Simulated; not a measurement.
# Ni2Ge: properties of a relaxed candidate, part 2 of 3

This session takes a relaxed cell of Ni2Ge and sets out to compute bands, density of states and charges, tighten the relaxation and test it by its phonons.

DFT PBE, scalar-relativistic, plane waves, PAW. Earlier steps stand in the parts before.

## 3. Variant: xc revpbe, lower_state_search standard, ecutwfc left out

The input, input.yaml:

```yaml
crystal:
  lattice:
    - [5.1554597824, 0.0, 0.0]
    - [0.0, 3.8353641368, 0.0]
    - [0.0, 0.0, 7.2753306625]
  atoms:
    - { symbol: Ni, position: [0.1710973868, 0.75, 0.4396828309] }
    - { symbol: Ni, position: [0.8289026132, 0.25, 0.5603171691] }
    - { symbol: Ni, position: [0.6710973868, 0.75, 0.0603171691] }
    - { symbol: Ni, position: [0.3289026132, 0.25, 0.9396828309] }
    - { symbol: Ni, position: [0.54356661, 0.75, 0.7073186211] }
    - { symbol: Ni, position: [0.45643339, 0.25, 0.2926813789] }
    - { symbol: Ni, position: [0.04356661, 0.75, 0.7926813789] }
    - { symbol: Ni, position: [0.95643339, 0.25, 0.2073186211] }
    - { symbol: Ge, position: [0.2119732271, 0.75, 0.1133365015] }
    - { symbol: Ge, position: [0.7880267729, 0.25, 0.8866634985] }
    - { symbol: Ge, position: [0.7119732271, 0.75, 0.3866634985] }
    - { symbol: Ge, position: [0.2880267729, 0.25, 0.6133365015] }
kpoints:
  mp_grid: { grid: [8, 10, 6] }
hamiltonian:
  xc: revpbe
scf:
  occupations: { method: gaussian, width: 0.1 }
  lower_state_search: standard
output:
  forces: true
  eigenvalues: true
  stress: true
```

Command:

```bash
dft run input.yaml --threads 4 --pin off --max-ram 8192MiB --backend cpu --events-out ev --progress --plain --runs-dir out
```

The program printed, shortened:

```text
Warning: RAYON_NUM_THREADS=4 ignored (pool sized by the plan → 4); use --threads N
[...]
Pseudopotentials: kind: paw
Pseudopotential: Ni, paw, valence charge 18, recommended cutoff 420 eV (normal), Ni.paw
Pseudopotential: Ge, paw, valence charge 14, recommended cutoff 420 eV (normal), Ge.paw
Functional definition: revPBE
[...]
Crystal: 12 atoms, lattice volume = 143.856 Å³
[...]
  atom   5  Ni     0.00483764     0.00000000     0.01812231
  atom   6  Ni    -0.00483764    -0.00000000    -0.01812231
  atom   7  Ni     0.00483764    -0.00000000    -0.01812231
  atom   8  Ni    -0.00483764     0.00000000     0.01812231
[...]
--- Stress (GPa, compression-positive) ---
        3.036905       0.000000      -0.000000
        0.000000       3.334746       0.000000
       -0.000000       0.000000       3.225298
  P = ⅓ Tr σ = 3.1990 GPa (31.990 kbar)
--- Band table (eV; the first three rows and the last of 120) ---
[...]
```

Run time: 18 s. Hardware: 4 threads of Intel Xeon 6975P-C (Granite Rapids), shared host; peak memory 1.7 GiB.

```
    run     ending   energy change  pressure (GPa)  gap (eV)  force (eV/Å)  cycles  time
 step 2  converged               -             0.0      0.00          0.00       8  74 s
variant  converged  not comparable             3.2      0.00          0.02       8  18 s
```

After a change of functional the difference of the totals has no physical meaning; the pressure goes from 0.0 to 3.2 GPa. The search for lower states changed too.

## 4. Tight relaxation for the response runs, on the response runs' mesh and smearing

The input, input.yaml:

```yaml
crystal:
  lattice:
    - [5.1554597824, 0.0, 0.0]
    - [0.0, 3.8353641368, 0.0]
    - [0.0, 0.0, 7.2753306625]
  atoms:
    - { symbol: Ni, position: [0.1710973868, 0.75, 0.4396828309] }
    - { symbol: Ni, position: [0.8289026132, 0.25, 0.5603171691] }
    - { symbol: Ni, position: [0.6710973868, 0.75, 0.0603171691] }
    - { symbol: Ni, position: [0.3289026132, 0.25, 0.9396828309] }
    - { symbol: Ni, position: [0.54356661, 0.75, 0.7073186211] }
    - { symbol: Ni, position: [0.45643339, 0.25, 0.2926813789] }
    - { symbol: Ni, position: [0.04356661, 0.75, 0.7926813789] }
    - { symbol: Ni, position: [0.95643339, 0.25, 0.2073186211] }
    - { symbol: Ge, position: [0.2119732271, 0.75, 0.1133365015] }
    - { symbol: Ge, position: [0.7880267729, 0.25, 0.8866634985] }
    - { symbol: Ge, position: [0.7119732271, 0.75, 0.3866634985] }
    - { symbol: Ge, position: [0.2880267729, 0.25, 0.6133365015] }
basis:
  ecutwfc: 420
kpoints:
  mp_grid: { grid: [8, 10, 6] }
hamiltonian:
  xc: pbe
scf:
  occupations: { method: fermi_dirac, width: 0.15 }
output:
  forces: true
  stress: true
  eigenvalues: true
relax:
  adjacent_minimum: "off"
  f_tol: 0.001
  max_steps: 60
  cell: { stress_tol: 0.01 }
```

Command:

```bash
dft run input.yaml --threads 4 --pin off --max-ram 8192MiB --backend cpu --events-out ev --progress --plain --runs-dir out
```

The program printed:

```text
Warning: RAYON_NUM_THREADS=4 ignored (pool sized by the plan → 4); use --threads N
band count auto-derived: 121 (N_el = 200.0; filled up to band 100; 120 by the electrons, moments and atoms)
Engine: dft, x86_64-unknown-linux-gnu
Pseudopotentials: kind: paw
Pseudopotential: Ni, paw, valence charge 18, recommended cutoff 420 eV (normal), Ni.paw
Pseudopotential: Ge, paw, valence charge 14, recommended cutoff 420 eV (normal), Ge.paw
Functional definition: PBE
  parameter kappa = 0.804
  parameter beta = 0.06672455060314922
  exchange = pbe_x(kappa = kappa, mu = beta*pi^2/3)
  correlation = pbe_c(beta = beta)
Crystal: 12 atoms, lattice volume = 143.856 Å³
Basis set: ecut = 420 eV, 2845 PW (Γ), exchange–correlation on 72×54×100 points (8 copies of the dense FFT grid, shifted against one another)
Bands: 121, of which v1, the nominal top of the filled ones, is band 100 counted from 1 (99 counted from 0)
Symmetry: 8 space group operations
Space group: Pnma (ITA 62), of the structure as read, at distance tolerance 5.2e-5 Å
k-points: 120 of 480
Non-local potential: Ni, projectors of the file, l = 0: 3, l = 1: 2, l = 2: 3, l = 3: 1
Non-local potential: Ge, projectors of the file, l = 0: 2, l = 1: 2, l = 2: 3, l = 3: 1
PAW form: soft (Blöchl's): semilocal exchange-correlation on the pseudo side does not see the compensation charge
PAW one-centre angular grid: Ni, 590 points (default); XC on 64 Gauss nodes
PAW one-centre angular grid: Ge, 590 points (default); XC on 64 Gauss nodes
Initial density: superposition of atomic densities (neutral atoms: chi_scale 0, normalization atom), corrected by the library's trained network
Initial wavefunctions: pseudopotential atomic-orbital guess
Functional: x = pbe(κ = 0.804, μ = 0.2195149727645171), c = pbe(β = 0.06672455060314922)
SCF iter   1: F=—  HF=-63901.496997 eV  |F-HF|=—  |Δ(HF+E_count)|=         —  Δρ=5.77e-3  dr2=2.61e-2  ethr=1.77e-3  ⟨swp⟩=5.0  Hψ=44344  notcnv=0  defer=535
preconditioner: auto → Kerker (q_TF=auto, 2.882 Å⁻¹)  [metal: Δε(μ)=0.005 eV  Ē_g=14.475 eV  σ=0.150 eV  W_gap=0.01  n_scr=56 (ndim 8)  ℏωp=36.1 eV  f_vac=0.000  D(μ)=5.99/eV (n_scr^D=52)]
SCF iter   2: F=—  HF=-63901.496580 eV  |F-HF|=—  |Δ(HF+E_count)|=   4.17e-4  Δρ=2.59e-3  dr2=5.35e-3  ethr=1.31e-5  ⟨swp⟩=2.0  Hψ=28077  notcnv=0  defer=535
SCF iter   3: F=—  HF=-63901.496824 eV  |F-HF|=—  |Δ(HF+E_count)|=   2.44e-4  Δρ=5.81e-4  dr2=2.89e-4  ethr=2.67e-6  ⟨swp⟩=1.2  Hψ=14556  notcnv=0  defer=535
SCF iter   4: F=—  HF=-63901.496814 eV  |F-HF|=—  |Δ(HF+E_count)|=   1.05e-5  Δρ=1.76e-4  dr2=4.02e-5  ethr=1.44e-7  ⟨swp⟩=3.0  Hψ=27449  notcnv=0  defer=535
SCF iter   5: F=—  HF=-63901.496730 eV  |F-HF|=—  |Δ(HF+E_count)|=   8.36e-5  Δρ=8.04e-5  dr2=7.90e-6  ethr=2.01e-8  ⟨swp⟩=2.2  Hψ=19832  notcnv=0  defer=535
SCF iter   6: F=—  HF=-63901.496729 eV  |F-HF|=—  |Δ(HF+E_count)|=   1.21e-6  Δρ=2.57e-5  dr2=8.96e-7  ethr=3.95e-9  ⟨swp⟩=2.0  Hψ=18044  notcnv=0  defer=535
SCF iter   7: F=—  HF=-63901.496729 eV  |F-HF|=—  |Δ(HF+E_count)|=   1.47e-7  Δρ=1.31e-5  dr2=2.25e-7  ethr=4.48e-10  ⟨swp⟩=2.0  Hψ=17989  notcnv=0  defer=535
SCF iter   8: F=-63901.496729 eV  HF=-63901.496729 eV  |F-HF|=4.21e-8  |Δ(HF+E_count)|=   5.43e-8  Δρ=4.41e-6  dr2=2.81e-8  ethr=5.00e-11  ⟨swp⟩=9.1  Hψ=63642  notcnv=0
SCF 1 converged in 8 iterations: F = -63901.496729 eV  dr2 = 2.81e-8
relax step   1: F+E_penalty+E_count = -63901.49672881 eV  Δ(F+E_penalty+E_count) = +0.000e0 eV  max|allowed force component| = 3.994e-2 eV/Å  Δτ_max = 0.0000 Å  P = +0.368 GPa  Ω = 143.856 Å³  (8 SCF iters, dr2 threshold 1.00e-7 eV, accepted)
[... 14 lines left out ...]
relax step   2: F+E_penalty+E_count = -63901.49750651 eV  Δ(F+E_penalty+E_count) = -7.777e-4 eV  max|allowed force component| = 2.888e-2 eV/Å  Δτ_max = 0.0024 Å  P = +0.156 GPa  Ω = 143.998 Å³  energy of the carried Pulay correction = -5.709e-5 eV  (6 SCF iters, dr2 threshold 6.63e-7 eV, accepted)
[... 10 lines left out ...]
relax step   3: F+E_penalty+E_count = -63901.49854992 eV  Δ(F+E_penalty+E_count) = -1.043e-3 eV  max|allowed force component| = 1.057e-2 eV/Å  Δτ_max = 0.0082 Å  P = -0.068 GPa  Ω = 144.076 Å³  energy of the carried Pulay correction = -8.811e-5 eV  (6 SCF iters, dr2 threshold 1.99e-7 eV, accepted)
[... 11 lines left out ...]
relax step   4: F+E_penalty+E_count = -63901.49869599 eV  Δ(F+E_penalty+E_count) = -1.461e-4 eV  max|allowed force component| = 1.468e-3 eV/Å  Δτ_max = 0.0026 Å  P = -0.005 GPa  Ω = 143.996 Å³  energy of the carried Pulay correction = -5.617e-5 eV  (6 SCF iters, dr2 threshold 3.49e-8 eV, accepted)
[... 10 lines left out ...]
relax step   5: F+E_penalty+E_count = -63901.49869995 eV  Δ(F+E_penalty+E_count) = -3.956e-6 eV  max|allowed force component| = 3.496e-4 eV/Å  Δτ_max = 0.0004 Å  P = +0.001 GPa  Ω = 143.992 Å³  energy of the carried Pulay correction = -5.441e-5 eV  (6 SCF iters, dr2 threshold 7.31e-10 eV, accepted)
[... 17 lines left out ...]
relax step   6: F+E_penalty+E_count = -63901.49876399 eV  Δ(F+E_penalty+E_count) = -6.404e-5 eV  max|allowed force component| = 3.443e-4 eV/Å  Δτ_max = 0.0000 Å  P = +0.000 GPa  Ω = 143.992 Å³  stress off target by 4.53e-3 GPa  SCF on the basis re-selected at this cell (its energy is not comparable with the rows above)  (10 SCF iters)
basis re-selected at this cell: Δ(F+E_penalty+E_count) = -6.404e-5 eV, ΔP = -0.001 GPa vs the last step (what re-selecting the basis moved, of the pressure what is left beyond the Pulay correction that the steps carried, after the strain that the cell walked since its last selection, with what the two solves' SCF thresholds leave and, on support functions, any second-order correction that the steps lacked; it is no measure of the basis error at this ecutwfc). This SCF's stress stands 4.53e-3 GPa from its target on what of the cell is left free (relax.cell.stress_tol is 1.00e-2 GPa) and its largest allowed force component is 3.44e-4 eV/Å (relax.f_tol is 1.00e-3 eV/Å): within both
SCF converged after 10 iterations
Free energy (F): -63901.498764 eV
Harris-Foulkes:  -63901.498764 eV  (|F-HF|=1.46e-11)
Internal energy: -63901.037499 eV  (E = F + TS)
E sigma→0 (E₀):  -63901.268132 eV
Entropy (-TS):   -0.461265 eV (-38.439 meV/atom)
Fermi energy:    17.323776 eV
--- Per-component energies (eV) ---
  E_band       = -2536.158322
  E_kinetic    = 2728.930230
  E_local      = -36313.675869  (includes V_loc(G=0)·N_el)
  E_nonlocal   = 6800.486063
  E_hartree    = 15457.947452
  E_xc         = -983.987195
  E_vxc        = -1138.367456  (∫ρ·V_xc dr)
  E_paw        = -21158.752534  (= ΣΔE_a)
  E_vpaw       = -5529.431977  (= ΣTr[D̂ρ^β])
  E_aug_tail   = 0.005785  (compensation charges beyond the density's cutoff)
  E_ewald      = -30431.991429
  E_smearing   = -0.461265  (= −TS)
  E_closure    = -0.000000  (closes the sum)
  Σ components = -63901.498764   (vs F -63901.498764, Δ=0.00e0)
--- Forces (eV/Å), atoms counted from 1 ---
  atom   1  Ni    -0.00001691    -0.00000000     0.00034430
  atom   2  Ni     0.00001691     0.00000000    -0.00034430
  atom   3  Ni    -0.00001691    -0.00000000    -0.00034430
  atom   4  Ni     0.00001691     0.00000000     0.00034430
  atom   5  Ni     0.00000433    -0.00000000     0.00020685
  atom   6  Ni    -0.00000433     0.00000000    -0.00020685
  atom   7  Ni     0.00000433    -0.00000000    -0.00020685
  atom   8  Ni    -0.00000433     0.00000000     0.00020685
  atom   9  Ge    -0.00029580     0.00000000     0.00000215
  atom  10  Ge     0.00029580    -0.00000000    -0.00000215
  atom  11  Ge    -0.00029580     0.00000000    -0.00000215
  atom  12  Ge     0.00029580    -0.00000000     0.00000215
  max |Σ_I F_I| component: 1.73e-17 eV/Å
--- Stress (GPa, compression-positive) ---
        0.004526       0.000000      -0.000000
        0.000000      -0.000039      -0.000000
       -0.000000      -0.000000      -0.004410
  P = ⅓ Tr σ = 0.0000 GPa (0.000 kbar)
--- Band table (eV; the first three rows and the last of 120) ---
  k-point 0: bands = ["-85.9726", "-85.9723", "-85.9696", "-85.9696", "-85.8548", "-85.8546", "-85.8498", "-85.8497", "-46.4473", "-46.4457", "-46.4448", "-46.4419", "-46.4108", "-46.4041", "-46.3932", "-46.3881", "-46.3434", "-46.3422", "-46.3252", "-46.3251", "-46.3250", "-46.3245", "-46.3242", "-46.3237", "-46.2945", "-46.2905", "-46.2548", "-46.2541", "-46.2158", "-46.2111", "-46.1941", "-46.1926", "-7.4699", "-7.4668", "-7.4638", "-7.4636", "-7.4582", "-7.4561", "-7.4516", "-7.4458", "-7.4421", "-7.4385", "-7.4330", "-7.4262", "-7.4178", "-7.4169", "-7.4132", "-7.4089", "-7.4080", "-7.4080", "-7.4078", "-7.4009", "4.5916", "6.8852", "6.9875", "8.5663", "11.0913", "11.4176", "12.4362", "12.6540", "12.9119", "12.9768", "13.3215", "13.5630", "13.5925", "13.6454", "13.8222", "14.0019", "14.3061", "14.4148", "14.4186", "14.4555", "14.5241", "14.6302", "14.9371", "15.1138", "15.1371", "15.1526", "15.3386", "15.3616", "15.3964", "15.4621", "15.6345", "15.6841", "15.6916", "15.7058", "15.7332", "15.8572", "15.8821", "15.9629", "15.9730", "16.1379", "16.1488", "16.2733", "16.3040", "16.3632", "16.5075", "16.5285", "16.7435", "17.1490", "17.6348", "18.1805", "18.9688", "19.4868", "19.7776", "20.1121", "20.5422", "20.6590", "21.4493", "21.5051", "21.6175", "22.3176", "23.3455", "23.8593", "24.2373", "24.6577", "25.5865", "25.6687", "26.0831", "26.1134", "26.5660"]
[... 3 lines left out ...]
--- Relaxed structure (5 steps of the walk, 5 accepted, 1 SCFs on fresh bases) ---
  F+E_penalty+E_count = -63901.49876399 eV   max|allowed force component| = 3.443e-4 eV/Å   (the final SCF, on the basis selected at the relaxed cell)
  cell:  # Å, volume = 143.9917 Å³
    - [5.136772705093417, -1.7055908252985152e-33, 1.4212087192445467e-33]
    - [-5.640417103225296e-34, 3.8435261505789358, 2.258725124536476e-33]
    - [2.0055978684081336e-33, 4.284592432574095e-33, 7.293186161025902]
  atoms:
    - { symbol: Ni, position: [0.17264810164221236, 0.7500000000000001, 0.43962179493948245] }
    - { symbol: Ni, position: [0.8273518983577874, 0.25, 0.5603782050605174] }
    - { symbol: Ni, position: [0.6726481016422123, 0.7500000000000001, 0.06037820506051754] }
    - { symbol: Ni, position: [0.3273518983577876, 0.25, 0.9396217949394825] }
    - { symbol: Ni, position: [0.5435598483838032, 0.7500000000000001, 0.7090952794564221] }
    - { symbol: Ni, position: [0.45644015161619667, 0.25, 0.2909047205435778] }
    - { symbol: Ni, position: [0.043559848383803376, 0.7500000000000001, 0.7909047205435779] }
    - { symbol: Ni, position: [0.9564401516161964, 0.25, 0.20909527945642215] }
    - { symbol: Ge, position: [0.21082983234917782, 0.7500000000000001, 0.11290213273075134] }
    - { symbol: Ge, position: [0.7891701676508223, 0.25, 0.8870978672692487] }
    - { symbol: Ge, position: [0.7108298323491778, 0.7500000000000001, 0.3870978672692486] }
    - { symbol: Ge, position: [0.28917016765082215, 0.25, 0.6129021327307513] }
```

It took 2.3 min on 4 threads of Intel Xeon 6975P-C (Granite Rapids), shared host; peak memory 1.8 GiB.

Step by step:

| step | energy from step 1 (eV/cell) | largest force component (eV/Å) | pressure (GPa) | volume (Å³) |
| --- | --- | --- | --- | --- |
| 1 | 0.0000 | 0.0399 | 0.37 | 143.86 |
| 2 | -0.0008 | 0.0289 | 0.16 | 144.00 |
| 3 | -0.0018 | 0.0106 | -0.07 | 144.08 |
| 4 | -0.0020 | 0.0015 | 0.00 | 144.00 |
| 5 | -0.0020 | 0.0003 | 0.00 | 143.99 |
| 6 | -0.0020 | 0.0003 | 0.00 | 143.99 |

Step 1 is the start. Step 6 repeats the geometry before it on a plane-wave basis chosen anew for that cell, so its energy need not be comparable with the rows above.

|  | before | after | change |
| --- | --- | --- | --- |
| a (Å) | 5.155 | 5.137 | -0.4 % |
| b (Å) | 3.835 | 3.844 | +0.2 % |
| c (Å) | 7.275 | 7.293 | +0.2 % |
| volume (Å³/atom) | 11.99 | 12.00 | +0.1 % |
| shortest distance (Å) | 2.374 | 2.377 | +0.1 % |
| space group (0.01 Å) | Pnma | Pnma | same |

Forces and stress were held to the start's 8 operations: a distortion of lower symmetry was not tested.

## 5. The same system, input altered

The input, input.yaml:

```yaml
crystal:
  lattice:
    - [5.1367727051, 0.0, 0.0]
    - [0.0, 3.8435261506, 0.0]
    - [0.0, 0.0, 7.293186161]
  atoms:
    - { symbol: Ni, position: [0.1726481016, 0.75, 0.4396217949] }
    - { symbol: Ni, position: [0.8273518984, 0.25, 0.5603782051] }
    - { symbol: Ni, position: [0.6726481016, 0.75, 0.0603782051] }
    - { symbol: Ni, position: [0.3273518984, 0.25, 0.9396217949] }
    - { symbol: Ni, position: [0.5435598484, 0.75, 0.7090952795] }
    - { symbol: Ni, position: [0.4564401516, 0.25, 0.2909047205] }
    - { symbol: Ni, position: [0.0435598484, 0.75, 0.7909047205] }
    - { symbol: Ni, position: [0.9564401516, 0.25, 0.2090952795] }
    - { symbol: Ge, position: [0.2108298323, 0.75, 0.1129021327] }
    - { symbol: Ge, position: [0.7891701677, 0.25, 0.8870978673] }
    - { symbol: Ge, position: [0.7108298323, 0.75, 0.3870978673] }
    - { symbol: Ge, position: [0.2891701677, 0.25, 0.6129021327] }
basis:
  ecutwfc: 420
kpoints:
  mp_grid: { grid: [8, 10, 6] }
hamiltonian:
  xc: pbe
scf:
  occupations: { method: fixed }
  max_iter: 50
output:
  forces: true
  eigenvalues: true
  stress: true
```

Command:

```bash
dft run input.yaml --threads 4 --pin off --max-ram 8192MiB --backend cpu --events-out ev --progress --plain --runs-dir out
```

The program printed, shortened:

```text
Warning: RAYON_NUM_THREADS=4 ignored (pool sized by the plan → 4); use --threads N
[...]
Pseudopotentials: kind: paw
Pseudopotential: Ni, paw, valence charge 18, recommended cutoff 420 eV (normal), Ni.paw
Pseudopotential: Ge, paw, valence charge 14, recommended cutoff 420 eV (normal), Ge.paw
Functional definition: PBE
[...]
Crystal: 12 atoms, lattice volume = 143.992 Å³
[...]
  atom   5  Ni     0.04236045     0.00000000     0.03111375
  atom   6  Ni    -0.04236045    -0.00000000    -0.03111375
  atom   7  Ni     0.04236045    -0.00000000    -0.03111375
  atom   8  Ni    -0.04236045     0.00000000     0.03111375
[...]
--- Stress (GPa, compression-positive) ---
        1.098798       0.000000      -0.000000
        0.000000      -0.587511       0.000000
       -0.000000       0.000000       1.218785
  P = ⅓ Tr σ = 0.5767 GPa (5.767 kbar)
--- Band table (eV; the first three rows and the last of 120) ---
[...]
```

It took 27 s on 4 threads of Intel Xeon 6975P-C (Granite Rapids), shared host; peak memory 1.6 GiB.

## 6. Can this result be trusted?

The program finished normally, with warnings (band overlap at count, metallic iterate). That alone doesn't make the input a sound one.

In the input, scf.occupations.method is fixed; scf.occupations.width is missing. What could go wrong: fixed occupations where they can't hold. It still converged here, which does not make the setting sound.

The way back: set scf.occupations.method to fermi_dirac and scf.occupations.width to 0.15.

```
    run     ending         energy change  pressure (GPa)  gap (eV)  force (eV/Å)  cycles     time
 step 4  converged                     0             0.0      0.00          0.00      42  2.3 min
altered  converged  +33.8 meV/atom (σ→0)             0.6      0.00          0.08       9     27 s
```

Changing the smearing moves the energy by +33.8 meV/atom (σ→0 values), and the pressure goes from 0.0 to 0.6 GPa and the largest force goes from 0.00 to 0.08 eV/Å.

[end of part 2 of 3]
